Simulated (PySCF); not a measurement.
# CH5BFS− (SMILES CS[BH2-]F) at PBE0/def2-SVPD

What is the vertical ionisation energy of CH5BFS− at PBE0/def2-SVPD? Input form: a Python script.

The results are computed with PySCF 2.14.0.

**1. The molecule**

CH5BFS−: 9 atoms, total charge -1, spin state singlet. SMILES: `CS[BH2-]F`. Geometry: relaxed at GFN2-xTB. This is one conformer, not always the lowest.

Bond lengths: C1–S2 1.820 Å, S2–B3 1.964 Å, B3–F4 1.411 Å, C1–H5 1.088 Å, C1–H6 1.090 Å, C1–H7 1.088 Å, B3–H8 1.204 Å, B3–H9 1.212 Å. Some angles: C1–S2–B3 97.3°, S2–B3–F4 109.2°, S2–C1–H5 108.9°, S2–C1–H6 109.3°, S2–C1–H7 108.8°, S2–B3–H8 106.6°, S2–B3–H9 106.5°, F4–B3–H8 110.5°, F4–B3–H9 109.6°, H5–C1–H6 109.6°.

**2. The energy at PBE0/def2-SVPD**

run.py

```python
from pyscf import gto, dft

mol = gto.Mole()
mol.atom = [
    ('C', (-0.680100, 1.109050, -0.556910)),
    ('S', (-1.130730, -0.260140, 0.553500)),
    ('B', (0.636800, -1.113380, 0.625000)),
    ('F', (1.005530, -1.525720, -0.673530)),
    ('H', (-0.238090, 0.697230, -1.461300)),
    ('H', (0.042820, 1.754550, -0.058240)),
    ('H', (-1.578560, 1.672000, -0.800920)),
    ('H', (0.530970, -2.065360, 1.354810)),
    ('H', (1.411360, -0.268230, 1.017600)),
]
mol.verbose = 4
mol.charge = -1
mol.basis = 'def2-svpd'
mol.max_memory = 1860
mol.build()

mf = dft.RKS(mol, xc='pbe0')
mf.grids.level = 4
mf.conv_tol = 1e-10
mf.kernel()
if not mf.converged:
    mf = mf.newton().run(mf.mo_coeff, mf.mo_occ)

etot = mf.e_tot
print(f'total energy: {etot:.8f} hartree')
```

The run is started by

```console
OMP_NUM_THREADS=1 python run.py
```

The log of the run:

```text
PySCF version 2.14.0

[INPUT] num. atoms = 9
[INPUT] num. electrons = 42
[INPUT] charge = -1
[INPUT] spin (= nelec alpha-beta = 2S) = 0
[INPUT] symmetry False subgroup None
[INPUT] Mole.unit = angstrom
[INPUT] Symbol           X                Y                Z      unit          X                Y                Z       unit  Magmom
[INPUT]  1 C     -0.680100000000   1.109050000000  -0.556910000000 AA   -1.285202737317   2.095800758449  -1.052407376032 Bohr   0.0
[INPUT]  2 S     -1.130730000000  -0.260140000000   0.553500000000 AA   -2.136770020829  -0.491593354044   1.045963409947 Bohr   0.0
[INPUT]  3 B      0.636800000000  -1.113380000000   0.625000000000 AA    1.203377596123  -2.103983272568   1.181078827853 Bohr   0.0
[INPUT]  4 F      1.005530000000  -1.525720000000  -0.673530000000 AA    1.900176310034  -2.883192942771  -1.272787236678 Bohr   0.0
[INPUT]  5 H     -0.238090000000   0.697230000000  -1.461300000000 AA   -0.449924892998   1.317573745830  -2.761456785827 Bohr   0.0
[INPUT]  6 H      0.042820000000   1.754550000000  -0.058240000000 AA    0.080918072654   3.315618971856  -0.110057649495 Bohr   0.0
[INPUT]  7 H     -1.578560000000   1.672000000000  -0.800920000000 AA   -2.983046071193   3.159622080273  -1.513519447687 Bohr   0.0
[INPUT]  8 H      0.530970000000  -2.065360000000   1.354810000000 AA    1.003387880360  -3.902964748632   2.560219850822 Bohr   0.0
[INPUT]  9 H      1.411360000000  -0.268230000000   1.017600000000 AA    2.667083863166  -0.506881238392   1.922985304357 Bohr   0.0

nuclear repulsion = 153.967094323753
number of shells = 56
number of NR pGTOs = 188
number of NR cGTOs = 130
basis = def2-svpd
ecp = {}

******** <class 'pyscf.dft.rks.RKS'> ********
method = RKS
initial guess = minao
damping factor = 0
level_shift factor = 0
DIIS = <class 'pyscf.scf.diis.CDIIS'>
diis_start_cycle = 1
diis_space = 8
diis_damp = 0
SCF conv_tol = 1e-10
SCF conv_tol_grad = None
SCF max_cycles = 50
direct_scf = True
direct_scf_tol = 1e-13
XC library pyscf.dft.libxc version 7.0.0
    S. Lehtola, C. Steigemann, M. J.T. Oliveira, and M. A.L. Marques.,  SoftwareX 7, 1–5 (2018)
XC functionals = pbe0
radial grids:
    Treutler-Ahlrichs [JCP 102, 346 (1995); DOI:10.1063/1.469408] (M4) radial grids

becke partition: Becke, JCP 88, 2547 (1988); DOI:10.1063/1.454033
pruning grids: <function nwchem_prune>
grids dens level: 4
symmetrized grids: False
atomic radii adjust function: <function treutler_atomic_radii_adjust>
small_rho_cutoff = 0
Set gradient conv threshold to 1e-05
Initial guess from minao.
tot grids = 192784
init E= -563.496473428779
  HOMO = -0.277469843877353  LUMO = -0.0256602568552071  gap/eV = 6.85209
cycle= 1 E= -563.479933755963  delta_E= 0.0165  |g|= 0.523  |ddm|= 3.39
  HOMO = 0.023039796574448  LUMO = 0.16757369266704  gap/eV = 3.93297
cycle= 2 E= -563.43937664712  delta_E= 0.0406  |g|= 0.775  |ddm|= 1.51
  HOMO = -0.0274317080503588  LUMO = 0.163754176122602  gap/eV = 5.20243
cycle= 3 E= -563.552638286862  delta_E= -0.113  |g|= 0.0722  |ddm|= 0.701
  HOMO = -0.0455352666258744  LUMO = 0.161655406461435  gap/eV = 5.63795
cycle= 4 E= -563.553877206449  delta_E= -0.00124  |g|= 0.0266  |ddm|= 0.138
  HOMO = -0.0423869708170255  LUMO = 0.161759993198477  gap/eV = 5.55512
cycle= 5 E= -563.554048011106  delta_E= -0.000171  |g|= 0.00449  |ddm|= 0.0431
  HOMO = -0.0429348995372578  LUMO = 0.16165271847394  gap/eV = 5.56711
cycle= 6 E= -563.554053748812  delta_E= -5.74e-06  |g|= 0.00086  |ddm|= 0.00868
  HOMO = -0.0429709087891563  LUMO = 0.161615736010949  gap/eV = 5.56709
cycle= 7 E= -563.554053973348  delta_E= -2.25e-07  |g|= 0.000248  |ddm|= 0.00203
  HOMO = -0.0429450634985891  LUMO = 0.16162539646384  gap/eV = 5.56665
cycle= 8 E= -563.554053991586  delta_E= -1.82e-08  |g|= 9.29e-05  |ddm|= 0.000522
  HOMO = -0.0429517133465191  LUMO = 0.16162338249823  gap/eV = 5.56677
cycle= 9 E= -563.55405399414  delta_E= -2.55e-09  |g|= 1.34e-05  |ddm|= 0.000186
  HOMO = -0.0429520450361602  LUMO = 0.161623797597776  gap/eV = 5.56679
cycle= 10 E= -563.554053994182  delta_E= -4.18e-11  |g|= 7.12e-06  |ddm|= 3.43e-05
  HOMO = -0.0429515020402604  LUMO = 0.161623427134379  gap/eV = 5.56677
Extra cycle  E= -563.554053994172  delta_E= 9.55e-12  |g|= 9.66e-06  |ddm|= 2.21e-05
converged SCF energy = -563.554053994172
total energy: -563.55405399 hartree
```

Run time: 11 s. Hardware: 1 thread of Intel Xeon 6975P-C (Granite Rapids), shared host; peak memory 0.76 GiB.

**3. Doublet neutral CH5BFS at the same level**

input.py

```python
from pyscf import gto, dft

molecule = gto.M(
    atom='''
C     -1.285203     2.095801    -1.052407
S     -2.136770    -0.491593     1.045963
B      1.203378    -2.103983     1.181079
F      1.900176    -2.883193    -1.272787
H     -0.449925     1.317574    -2.761457
H      0.080918     3.315619    -0.110058
H     -2.983046     3.159622    -1.513519
H      1.003388    -3.902965     2.560220
H      2.667084    -0.506881     1.922985
''',
    basis='def2-svpd',
    spin=1,
    unit='bohr',
    verbose=4,
    max_memory=1860,
    charge=0,
)

calc0 = dft.UKS(molecule)
calc0.xc = 'pbe0'
calc0.conv_tol = 1e-10
calc0.grids.level = 4
calc0.kernel()
if not calc0.converged:
    calc0 = calc0.newton().run(calc0.mo_coeff, calc0.mo_occ)

e_final = calc0.e_tot
print('E = %.10f Eh' % e_final)
```

The run is started by

```console
OMP_NUM_THREADS=1 python input.py
```

The log of the run:

```text
PySCF version 2.14.0

[... 118 lines left out ...]
converged SCF energy = -563.433655274181  <S^2> = 0.7548755  2S+1 = 2.0048696
E = -563.4336552742 Eh
```

Wall time 25 s (1 thread of Intel Xeon 6975P-C (Granite Rapids), shared host); peak memory 0.78 GiB.

**4. Summary of results**

Level: PBE0/def2-SVPD.

| quantity | value |
| --- | --- |
| singlet CH5BFS−: total energy | -563.55405 Eh |
| singlet CH5BFS−: HOMO energy | -1.17 eV |
| singlet CH5BFS−: LUMO energy | 4.40 eV |
| singlet CH5BFS−: HOMO–LUMO gap (to an unbound level, set by the basis) | 5.57 eV |
| doublet neutral CH5BFS: total energy | -563.43366 Eh |
| doublet neutral CH5BFS: dipole moment | 4.41 D |
| doublet neutral CH5BFS: HOMO energy (highest over α and β) | -8.00 eV |
| doublet neutral CH5BFS: LUMO energy (lowest over α and β) | -5.37 eV |
| doublet neutral CH5BFS: ⟨S²⟩ | 0.755 |
| vertical detachment energy (to the doublet neutral) | 3.276 eV |

**Reading.** Removing an electron at fixed nuclei costs 3.28 eV (76 kcal/mol). The negative HOMO energy of the first species, 1.17 eV, lies 2.11 eV below that difference. Mulliken charges (singlet CH5BFS−) run from -0.74 on S2 to +0.17 on H8; in a basis this large or diffuse they mean little.
